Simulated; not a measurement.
# ClFH₃NSSi₂: inputs that go wrong

Aim: try 3 inputs for ClFH₃NSSi₂ as typed, read how each ends, and find what has to change.

Program: an electronic-structure code, Gaussian basis. Level of theory: the settings change from run to run. These are calculated values, not measurements.

**1. The geometry**

An earlier PBE0-D4 in a triple-zeta def2 set relaxation fixed the geometry.

SMILES `N[Si@@H]1S[Si@]1(F)Cl`, 9 atoms, charge 0, spin multiplicity 1.

Atoms are counted from 1 here; the program's logs count them from 0.

Bond lengths: N1–Si2 1.694 Å, N1–H7 1.006 Å, N1–H8 1.007 Å, Si2–S3 2.202 Å, Si2–Si4 2.225 Å, Si2–H9 1.478 Å, S3–Si4 2.106 Å, Si4–F5 1.589 Å, Si4–Cl6 2.040 Å. Angles: Si2–N1–H7 122.6°, Si2–N1–H8 121.3°, H7–N1–H8 112.7°, N1–Si2–S3 120.4°, N1–Si2–Si4 125.0°, N1–Si2–H9 107.6°, S3–Si2–Si4 56.8°, S3–Si2–H9 112.7°, Si4–Si2–H9 124.2°, Si2–S3–Si4 62.2°, Si2–Si4–S3 61.0°, Si2–Si4–F5 126.2°, Si2–Si4–Cl6 124.1°, S3–Si4–F5 116.2°, S3–Si4–Cl6 116.6°, F5–Si4–Cl6 105.4°.

**2. Input 1**

Input file in.yaml:

```yaml
crystal:
  periodic: [false, false, false]
  atoms:
    - {symbol: N, position_ang: [1.071918, -1.441417, 0.503385]}
    - {symbol: Si, position_ang: [0.712278, 0.191173, 0.230232]}
    - {symbol: S, position_ang: [-0.948983, 1.160632, 1.301975]}
    - {symbol: Si, position_ang: [-1.118865, 0.943338, -0.785601]}
    - {symbol: F, position_ang: [-1.240793, 2.288024, -1.623098]}
    - {symbol: Cl, position_ang: [-2.625761, -0.254116, -1.460193]}
    - {symbol: H, position_ang: [0.375024, -2.165867, 0.457362]}
    - {symbol: Xx, position_ang: [1.886509, -1.717639, 1.026151]}
    - {symbol: H, position_ang: [1.977072, 0.949673, 0.332887]}
basis:
  gaussian: {orbitals: pcseg-2, final_grid: {core_spheres: 5, valence_spheres: 4, degree: 11}}
hamiltonian: {xc: {name: B97M-V}}
output: {forces: true}
```

On the command line:

```console
dft run in.yaml --threads 4 --pin off --events-out ev --progress --plain --max-ram 10444MiB
```

Standard output:

```text
Error: YAML parse error: error: line 11 column 16: `Xx` is not an element symbol (H … Og, case-exact)
  --> <input>:11:16
   |
 9 |     - {symbol: Cl, position_ang: [-2.625761, -0.254116, -1.460193]}
10 |     - {symbol: H, position_ang: [0.375024, -2.165867, 0.457362]}
11 |     - {symbol: Xx, position_ang: [1.886509, -1.717639, 1.026151]}
   |                ^ `Xx` is not an element symbol (H … Og, case-exact)
12 |     - {symbol: H, position_ang: [1.977072, 0.949673, 0.332887]}
13 | basis:
   |
```

It took 0.05 s on 4 threads of Intel Xeon 6975P-C, shared host.

What is wrong: The program refused the input. An element symbol is wrong. To mend it, correct the symbol.

**3. Input 2**

Input file in.yaml:

```yaml
crystal:
  periodic: [false, false, false]
  atoms:
    - {symbol: N, position_ang: [1.071918, -1.441417, 0.503385]}
    - {symbol: Si, position_ang: [0.712278, 0.191173, 0.230232]}
    - {symbol: S, position_ang: [-0.948983, 1.160632, 1.301975]}
    - {symbol: Si, position_ang: [-1.118865, 0.943338, -0.785601]}
    - {symbol: F, position_ang: [-1.240793, 2.288024, -1.623098]}
    - {symbol: Cl, position_ang: [-2.625761, -0.254116, -1.460193]}
    - {symbol: H, position_ang: [0.375024, -2.165867, 0.457362]}
    - {symbol: H, position_ang: [1.886509, -1.717639, 1.026151]}
    - {symbol: H, position_ang: [1.977072, 0.949673, 0.332887]}
basis:
  gaussian: {orbitals: def2-mTZVP}
hamiltonian: {xc: {name: HF}}
correlation: {method: mp2, frozen_orbitals: {N: 0}}
output: {forces: true}
```

Launched as before.

Standard output:

```text
Functional definition: HF
  name "HF"
  cite "Fock, Z. Phys. 61, 126 (1930) doi:10.1007/BF01340294"
  parent pbe
  exchange = exact_x
  correlation = 0
Error: "frozen_orbitals" has no count for Si
```

Run time: 0.05 s. Hardware: 4 threads of Intel Xeon 6975P-C, shared host.

What is wrong: Refused before any calculation. Frozen orbitals are typed for one element alone, and the program wants a count for each. To mend it, leave frozen_orbitals out, or give every element a count that its core really has.

**4. Input 3**

Input file in.yaml:

```yaml
crystal:
  periodic: [false, false, false]
  atoms:
    - {symbol: N, position_ang: [2.025633, -2.723884, 0.951259]}
    - {symbol: Si, position_ang: [1.346011, 0.361264, 0.435076]}
    - {symbol: S, position_ang: [-1.793320, 2.193277, 2.460378]}
    - {symbol: Si, position_ang: [-2.114349, 1.782652, -1.484571]}
    - {symbol: F, position_ang: [-2.344759, 4.323740, -3.067212]}
    - {symbol: Cl, position_ang: [-4.961972, -0.480209, -2.759367]}
    - {symbol: H, position_ang: [0.708694, -4.092898, 0.864288]}
    - {symbol: H, position_ang: [3.564987, -3.245869, 1.939146]}
    - {symbol: H, position_ang: [3.736127, 1.794622, 0.629066]}
basis:
  gaussian: {orbitals: def2-TZVP}
hamiltonian: {xc: {name: rPW86-PBE}, dispersion: d4}
```

The command is unchanged.

Standard output (excerpt; [...] marks lines left out):

```text
Functional definition: rPW86-PBE
  name "rPW86-PBE"
  cite "Murray, Lee & Langreth, J. Chem. Theory Comput. 5, 2754 (2009) doi:10.1021/ct900365q"
  cite "Perdew, Burke & Ernzerhof, Phys. Rev. Lett. 77, 3865 (1996) doi:10.1103/PhysRevLett.77.3865"
  parent pbe
[...]
1464 factors; their error is unknown
[...]
mean field -43393.07480017 eV, -1594.6660860237 hartree, gradient 2.5e-6 eV, S^2 0.000000; 16 other end points of the search recorded, 0 dependent functions left out
reference -43393.07498630 eV, -1594.6660928641 hartree; 40, 40 occupied and 188, 188 virtual orbitals, 1464 factors
Total energy: -43393.28096320 eV, -1594.6736623752 hartree
```

Run time: 29 s. Hardware: 4 threads of Intel Xeon 6975P-C, shared host; peak memory 0.54 GiB.

What is wrong: It ended without an error, which proves nothing about the input. The coordinates are in bohr but typed as ångström. The shortest distance is 1.90 Å (N1–H7), against 1.01 Å in the relaxed molecule. Its energy is no property of the relaxed molecule. Fix: take the coordinates from the file in ångström.

**5. How the tries ended**

```
input                level      ended                                                                                    cause    time
    1       B97M-V/pcseg-2    refused                                                               an element symbol is wrong  0.05 s
    2       MP2/def2-mTZVP    refused  frozen orbitals are typed for one element alone, and the program wants a count for each  0.05 s
    3  rPW86-PBE/def2-TZVP  converged                                        the coordinates are in bohr but typed as ångström    29 s
```

**Reading.** 2 refused, 1 converged. A refusal costs next to no computing time. The dangerous case is the input that converges on a wrong geometry, charge, spin, basis or grid: often only a look at the input shows it.
